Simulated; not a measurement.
## InPt: the effect of functional

The system is InPt.

```
Pt In
1.0
     1.57182    0.90749    4.29958
    -1.57182    0.90749    4.29958
     0.00000   -1.81498    4.29958
Pt In
1 1
Direct
  0.00000 0.00000 0.00000
  0.50000 0.50000 0.50000
```

The cell comes from a database or a generator and needn't be the stable form of this composition.

The cell isn't the ideal one: volume scaled by 0.98.

Alike in all runs:

```yaml
Program: an electronic-structure code
Task: single point
Potentials_or_basis: built-in PAW
k_mesh: 10 × 10 × 10
Occupations: fermi-dirac, width 0.05 eV
Spin: no spin polarisation
```

```tsv
functional	cutoff	pressure (GPa)
LDA	420 eV (not typed: the program's choice for these potentials)	-8.1
PBEsol	420 eV (not typed: the program's choice for these potentials)	-4.3
r2SCAN	500 eV (not typed: the program's choice for these potentials)	?
```

Q: What does the run with functional r2SCAN give?

A: Pressure -1.7 GPa.

Caveats: the PAW data sets come from PBE, with cores solved anew for the run's functional, which leaves a small shift of forces and pressure.

Wall time of the runs with 2 atoms in the input: PBEsol single point, 1.6 s; LDA single point, 2.1 s; r2SCAN single point, 3.3 s. They ran on 2 threads of Intel Xeon Platinum 8488C (Sapphire Rapids). This isn't a like-for-like benchmark. The hosts were shared with other jobs. The program was a development build.
